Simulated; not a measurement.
# GaBGeH+ (triplet): one geometry, many settings

Aim: run GaBGeH+ (triplet) at one geometry under a spread of methods and options, and see what each costs and gives.

The runs use an electronic-structure code, Gaussian basis; the settings change from run to run.

28 further runs of the same task are left out: 4 for a known fault of the program, 8 that didn't finish, 16 set aside as unsound or not needed. Runs told in other sessions of the task aren't counted.

### 1 The system

The geometry is a PBE0/def2-TZVP stationary point (not a proven minimum) of the parent state, kept for this charge and spin. No spin-orbit coupling is included. The filled d shell of Ge, Ga may be among the frozen orbitals whatever the setting's name suggests.

4 atoms, charge 1, spin multiplicity 3.

Atoms are counted from 1 here; the program's logs count them from 0.

Bond lengths: B1–Ge2 1.894 Å, B1–Ga3 1.989 Å, Ge2–Ga3 2.532 Å, Ga3–H4 1.555 Å. Angles: Ge2–B1–Ga3 81.4°, B1–Ge2–Ga3 51.0°, B1–Ga3–Ge2 47.7°, B1–Ga3–H4 159.5°, Ge2–Ga3–H4 152.8°.

### 2 HF (UHF)/cc-pVDZ

in.yaml reads:

```yaml
crystal:
  periodic: [false, false, false]
  atoms:
    - {symbol: B, position_ang: [0.000000, -1.370482, 0.096984]}
    - {symbol: Ge, position_ang: [0.000000, 0.130907, 1.251342]}
    - {symbol: Ga, position_ang: [0.000000, 0.065420, -1.279968]}
    - {symbol: H, position_ang: [0.000000, 0.739999, -2.681488]}
basis:
  gaussian: {orbitals: cc-pVDZ}
total_charge: 1
magnetization: {spin_polarized: true, initial_magnetization: 2}
hamiltonian: {xc: hf}
accuracy: high
output: {orbitals: {seedname: orbitals}}
```

Run with:

```sh
$ dft run in.yaml --threads 1 --pin off --events-out ev --progress --plain --max-ram 2393MiB
```

Output:

```text
Functional definition: HF
  name "HF"
  cite "Fock, Z. Phys. 61, 126 (1930) doi:10.1007/BF01340294"
  parent pbe
  exchange = exact_x
  correlation = 0
1560 factors; integrals over basis functions are off by at most 4.4e-9 eV
mean field evaluation 1: about -109482.2541 eV, gradient 1.1e1 eV
mean field evaluation 2: about -109482.3164 eV, gradient 1.1e1 eV
mean field evaluation 4: about -109483.5032 eV, gradient 2.0e0 eV
mean field evaluation 8: about -109483.6446 eV, gradient 5.3e-1 eV
mean field evaluation 16: about -109483.6901 eV, gradient 5.9e-7 eV
mean field evaluation 32: about -109483.6792 eV, gradient 2.7e-1 eV
mean field evaluation 64: about -109483.4363 eV, gradient 1.1e0 eV
mean field evaluation 96: about -109482.2538 eV, gradient 1.1e1 eV
mean field -109483.69012204 eV, -4023.4514012745 hartree, gradient 2.5e-8 eV, S^2 2.145926; 0 other end points of the search recorded, 0 dependent functions left out
reference -109483.69012204 eV, -4023.4514012745 hartree; 35, 33 occupied and 38, 40 virtual orbitals, 1560 factors
Total energy: -109483.69012204 eV, -4023.4514012745 hartree
```

Run time: 15 s. Hardware: 1 thread of Arm Neoverse N1, shared host; peak memory 0.28 GiB.

From the report: ⟨S²⟩ of the determinant 2.146 (pure triplet: 2.00).

### 3 MP2 on UHF/6-31G

Changes to in.yaml since step 2:

```diff
@@ -8,7 +8,6 @@
 basis:
-  gaussian: {orbitals: cc-pVDZ}
+  gaussian: {orbitals: 6-31G, fitting: {mean_field: def2-universal-jkfit}}
 total_charge: 1
 magnetization: {spin_polarized: true, initial_magnetization: 2}
-hamiltonian: {xc: hf}
-accuracy: high
-output: {orbitals: {seedname: orbitals}}
+correlation: {method: mp2, electrons: outside_noble_gas}
+output: {forces: true}
```

Launched as before.

Output:

```text
Functional definition: HF
  name "HF"
  cite "Fock, Z. Phys. 61, 126 (1930) doi:10.1007/BF01340294"
  parent pbe
  exchange = exact_x
  correlation = 0
625 factors; integrals over basis functions are off by at most 7.6e-2 eV
mean field evaluation 1: about -109465.5875 eV, gradient 9.1e0 eV
mean field evaluation 2: about -109466.3004 eV, gradient 4.7e0 eV
mean field evaluation 4: about -109466.5982 eV, gradient 1.1e0 eV
mean field evaluation 8: about -109466.7061 eV, gradient 2.1e-1 eV
mean field evaluation 16: about -109465.4356 eV, gradient 5.3e0 eV
mean field evaluation 32: about -109465.4775 eV, gradient 7.8e-1 eV
mean field -109466.71314197 eV, -4022.8275087641 hartree, gradient 1.8e-6 eV, S^2 2.137586; 6 other end points of the search recorded, 0 dependent functions left out
29 core orbitals not correlated: weight in the atoms' cores, before any rotation towards them, 0.991 or more for the frozen orbitals, at most 0.007 for the correlated occupied ones
reference -109466.71314197 eV, -4022.8275087641 hartree; 6, 4 occupied and 34, 36 virtual orbitals, 625 factors
second order -3.06108000 eV of doubles, -0.00000000 eV of singles
the calculation of the forces begins
Total energy: -109469.77422197 eV, -4022.9400013794 hartree
Atom 0 at     0.000000    -1.370482     0.096984 Å, force     0.000000    -2.594105     0.117116 eV/Å
Atom 1 at     0.000000     0.130907     1.251342 Å, force    -0.000000     1.382318     2.422289 eV/Å
Atom 2 at     0.000000     0.065420    -1.279968 Å, force     0.000000     1.268981    -2.564328 eV/Å
Atom 3 at     0.000000     0.739999    -2.681488 Å, force     0.000000    -0.057193     0.024923 eV/Å
Dipole moment:     0.000000    -0.042698    -0.143727 e Å
```

It took 14 s on 1 thread of Arm Neoverse N1, shared host.

From the report: ⟨S²⟩ of the determinant 2.138 (pure triplet: 2.00).

### 4 BCCD(T) on UHF/cc-pVDZ

Changes to in.yaml since step 3:

```diff
@@ -8,6 +8,5 @@
 basis:
-  gaussian: {orbitals: 6-31G, fitting: {mean_field: def2-universal-jkfit}}
+  gaussian: {orbitals: cc-pVDZ}
 total_charge: 1
 magnetization: {spin_polarized: true, initial_magnetization: 2}
-correlation: {method: mp2, electrons: outside_noble_gas}
-output: {forces: true}
+correlation: {method: bccd_t, electrons: outside_noble_gas, diis_vectors: 12}
```

Launched as before.

Output:

```text
Functional definition: HF
  name "HF"
  cite "Fock, Z. Phys. 61, 126 (1930) doi:10.1007/BF01340294"
  parent pbe
  exchange = exact_x
  correlation = 0
828 factors; integrals over basis functions are off by at most 6.5e-4 eV
mean field evaluation 1: about -109482.3038 eV, gradient 1.1e1 eV
mean field evaluation 2: about -109482.3094 eV, gradient 1.1e1 eV
mean field evaluation 4: about -109483.5032 eV, gradient 2.0e0 eV
mean field evaluation 8: about -109483.6734 eV, gradient 3.2e-1 eV
mean field evaluation 16: about -109483.6900 eV, gradient 2.3e-6 eV
mean field evaluation 32: about -109483.6542 eV, gradient 6.8e-1 eV
mean field evaluation 64: about -109482.4026 eV, gradient 8.9e-4 eV
mean field evaluation 96: about -109481.2093 eV, gradient 1.7e-3 eV
mean field evaluation 128: about -109481.6235 eV, gradient 7.5e-3 eV
mean field evaluation 160: about -109480.3721 eV, gradient 3.0e-3 eV
mean field evaluation 192: about -109480.4707 eV, gradient 3.2e-2 eV
mean field -109483.68995072 eV, -4023.4513949785 hartree, gradient 2.3e-6 eV, S^2 2.145925; 12 other end points of the search recorded, 0 dependent functions left out
determinant -109483.68995072 eV, -4023.4513949785 hartree, with singles and doubles -109489.18842935 eV, -4023.6534603413 hartree
determinant -109482.40264736 eV, -4023.4040874526 hartree, with singles and doubles -109487.94303811 eV, -4023.6076930573 hartree
determinant -109481.96667528 eV, -4023.3880657740 hartree, with singles and doubles -109487.08390665 eV, -4023.5761205584 hartree
determinant -109481.62345658 eV, -4023.3754527197 hartree, with singles and doubles -109486.74308198 eV, -4023.5635954829 hartree
determinant -109481.26701389 eV, -4023.3623536924 hartree, with singles and doubles -109486.32121865 eV, -4023.5480922916 hartree
determinant -109481.20932739 eV, -4023.3602337526 hartree, with singles and doubles -109486.08246164 eV, -4023.5393181333 hartree
determinant -109480.47181632 eV, -4023.3331307205 hartree, with singles and doubles -109486.13918323 eV, -4023.5414026130 hartree
determinant -109480.37210025 eV, -4023.3294662227 hartree, with singles and doubles -109485.86455927 eV, -4023.5313103686 hartree
29 core orbitals not correlated: weight in the atoms' cores, before any rotation towards them, 0.997 or more for the frozen orbitals, at most 0.003 for the correlated occupied ones
reference -109483.68995072 eV, -4023.4513949785 hartree; 6, 4 occupied and 38, 40 virtual orbitals, 828 factors
second order -4.49196229 eV of doubles, -0.00000000 eV of singles
cycle   1  -5.49196045 eV  change    6.5e-3 eV  update   2.1e-2
cycle   2  -5.49661458 eV  change   -4.7e-3 eV  update   9.9e-3
cycle   3  -5.48917172 eV  change    7.4e-3 eV  update   7.8e-3
cycle   4  -5.49049650 eV  change   -1.3e-3 eV  update   4.6e-3
cycle   5  -5.49095737 eV  change   -4.6e-4 eV  update   2.0e-3
cycle   6  -5.49108043 eV  change   -1.2e-4 eV  update   8.2e-4
cycle   7  -5.49122154 eV  change   -1.4e-4 eV  update   4.2e-4
cycle   8  -5.49123939 eV  change   -1.8e-5 eV  update   2.2e-4
cycle   9  -5.49113047 eV  change    1.1e-4 eV  update   1.2e-4
cycle  10  -5.49113857 eV  change   -8.1e-6 eV  update   6.1e-5
cycle  11  -5.49113859 eV  change   -2.1e-8 eV  update   3.0e-5
cycle  12  -5.49113211 eV  change    6.5e-6 eV  update   1.4e-5
cycle  13  -5.49113377 eV  change   -1.7e-6 eV  update   6.1e-6
perturbative correction -0.32937856 eV, -0.0121044389 hartree
Total energy: -109489.51046305 eV, -4023.6652948613 hartree
```

It took 43 s on 1 thread of Arm Neoverse N1, shared host.

From the report: ⟨S²⟩ of the determinant 2.146 (pure triplet: 2.00); correlation -5.8205 eV; largest double amplitude 0.08.

### 5 MP2 on ROHF/cc-pVDZ

Changes to in.yaml since step 4:

```diff
@@ -10,3 +10,5 @@
 total_charge: 1
-magnetization: {spin_polarized: true, initial_magnetization: 2}
-correlation: {method: bccd_t, electrons: outside_noble_gas, diis_vectors: 12}
+magnetization: {spin_polarized: false, initial_magnetization: 2}
+correlation: {method: mp2, electrons: outside_noble_gas}
+scf: {lower_state_search: full}
+output: {forces: true}
```

Launched as before.

Output:

```text
Functional definition: HF
  name "HF"
  cite "Fock, Z. Phys. 61, 126 (1930) doi:10.1007/BF01340294"
  parent pbe
  exchange = exact_x
  correlation = 0
828 factors; integrals over basis functions are off by at most 6.5e-4 eV
mean field evaluation 1: about -109482.3174 eV, gradient 1.4e1 eV
mean field evaluation 2: about -109482.3229 eV, gradient 1.4e1 eV
mean field evaluation 4: about -109483.3165 eV, gradient 3.1e0 eV
mean field evaluation 8: about -109483.4273 eV, gradient 2.9e-1 eV
mean field evaluation 16: about -109483.4410 eV, gradient 2.1e-6 eV
mean field evaluation 32: about -109482.0441 eV, gradient 1.1e0 eV
mean field evaluation 64: about -109393.3789 eV, gradient 4.2e2 eV
mean field evaluation 96: about -109483.3950 eV, gradient 5.8e-1 eV
mean field evaluation 128: about -109483.4332 eV, gradient 1.5e-1 eV
mean field -109483.44104069 eV, -4023.4422477035 hartree, gradient 2.1e-6 eV, S^2 2.000000; 11 other end points of the search recorded, 0 dependent functions left out
mean field evaluation 160: about -109483.6899 eV, gradient 4.4e-2 eV
29 core orbitals not correlated: weight in the atoms' cores, before any rotation towards them, 0.996 or more for the frozen orbitals, at most 0.003 for the correlated occupied ones
reference -109483.44104069 eV, -4023.4422477035 hartree; 6, 4 occupied and 38, 40 virtual orbitals, 828 factors
second order -4.73587091 eV of doubles, -0.08657545 eV of singles
the calculation of the forces begins
Total energy: -109488.26348706 eV, -4023.6194693388 hartree
Atom 0 at     0.000000    -1.370482     0.096984 Å, force     0.000000    -2.406684    -0.334217 eV/Å
Atom 1 at     0.000000     0.130907     1.251342 Å, force    -0.000000     1.572222     2.445472 eV/Å
Atom 2 at     0.000000     0.065420    -1.279968 Å, force     0.000000     0.886080    -2.256805 eV/Å
Atom 3 at     0.000000     0.739999    -2.681488 Å, force     0.000000    -0.051617     0.145549 eV/Å
Dipole moment:    -0.000000     0.037361    -0.120047 e Å
```

Wall time 36 s (1 thread of Arm Neoverse N1, shared host).

### 6 BCCD(T) on UHF/cc-pVDZ

Changes to in.yaml since step 5:

```diff
@@ -10,5 +10,4 @@
 total_charge: 1
-magnetization: {spin_polarized: false, initial_magnetization: 2}
-correlation: {method: mp2, electrons: outside_noble_gas}
-scf: {lower_state_search: full}
-output: {forces: true}
+magnetization: {spin_polarized: true, initial_magnetization: 2}
+correlation: {method: bccd_t, electrons: outside_noble_gas}
+scf: {omitted_lower_state_checks: [cluster_reference]}
```

Same command.

Output:

```text
Functional definition: HF
  name "HF"
  cite "Fock, Z. Phys. 61, 126 (1930) doi:10.1007/BF01340294"
  parent pbe
  exchange = exact_x
  correlation = 0
these checks for a lower state are left out or cut short: cluster_reference
828 factors; integrals over basis functions are off by at most 6.5e-4 eV
mean field evaluation 1: about -109482.3038 eV, gradient 1.1e1 eV
mean field evaluation 2: about -109482.3094 eV, gradient 1.1e1 eV
mean field evaluation 4: about -109483.5032 eV, gradient 2.0e0 eV
mean field evaluation 8: about -109483.6734 eV, gradient 3.2e-1 eV
mean field evaluation 16: about -109483.6900 eV, gradient 2.3e-6 eV
mean field evaluation 32: about -109482.3632 eV, gradient 1.3e0 eV
mean field -109483.68995072 eV, -4023.4513949785 hartree, gradient 2.3e-6 eV, S^2 2.145925; 5 other end points of the search recorded, 0 dependent functions left out
29 core orbitals not correlated: weight in the atoms' cores, before any rotation towards them, 0.997 or more for the frozen orbitals, at most 0.003 for the correlated occupied ones
reference -109483.68995072 eV, -4023.4513949785 hartree; 6, 4 occupied and 38, 40 virtual orbitals, 828 factors
second order -4.49196229 eV of doubles, -0.00000000 eV of singles
cycle   1  -5.11445736 eV  change   -6.2e-1 eV  update   9.1e-2
cycle   2  -5.42241940 eV  change   -3.1e-1 eV  update   4.5e-2
cycle   3  -5.48030068 eV  change   -5.8e-2 eV  update   3.0e-2
cycle   4  -5.49934065 eV  change   -1.9e-2 eV  update   2.1e-2
cycle   5  -5.49696493 eV  change    2.4e-3 eV  update   1.3e-2
cycle   6  -5.49325267 eV  change    3.7e-3 eV  update   7.4e-3
cycle   7  -5.49060635 eV  change    2.6e-3 eV  update   3.3e-3
cycle   8  -5.49132760 eV  change   -7.2e-4 eV  update   1.5e-3
cycle   9  -5.49128526 eV  change    4.2e-5 eV  update   7.7e-4
cycle  10  -5.49114682 eV  change    1.4e-4 eV  update   4.0e-4
cycle  11  -5.49123886 eV  change   -9.2e-5 eV  update   2.1e-4
cycle  12  -5.49120284 eV  change    3.6e-5 eV  update   1.0e-4
cycle  13  -5.49117237 eV  change    3.0e-5 eV  update   4.9e-5
cycle  14  -5.49113149 eV  change    4.1e-5 eV  update   2.2e-5
cycle  15  -5.49113147 eV  change    1.9e-8 eV  update   1.1e-5
perturbative correction -0.32938127 eV, -0.0121045386 hartree
Total energy: -109489.51046347 eV, -4023.6652948767 hartree
Checks for a lower state left out: cluster_reference
```

Run time: 13 s. Hardware: 1 thread of Arm Neoverse N1, shared host.

From the report: ⟨S²⟩ of the determinant 2.146 (pure triplet: 2.00); correlation -5.8205 eV; largest double amplitude 0.08.

[end of part 1 of 2]
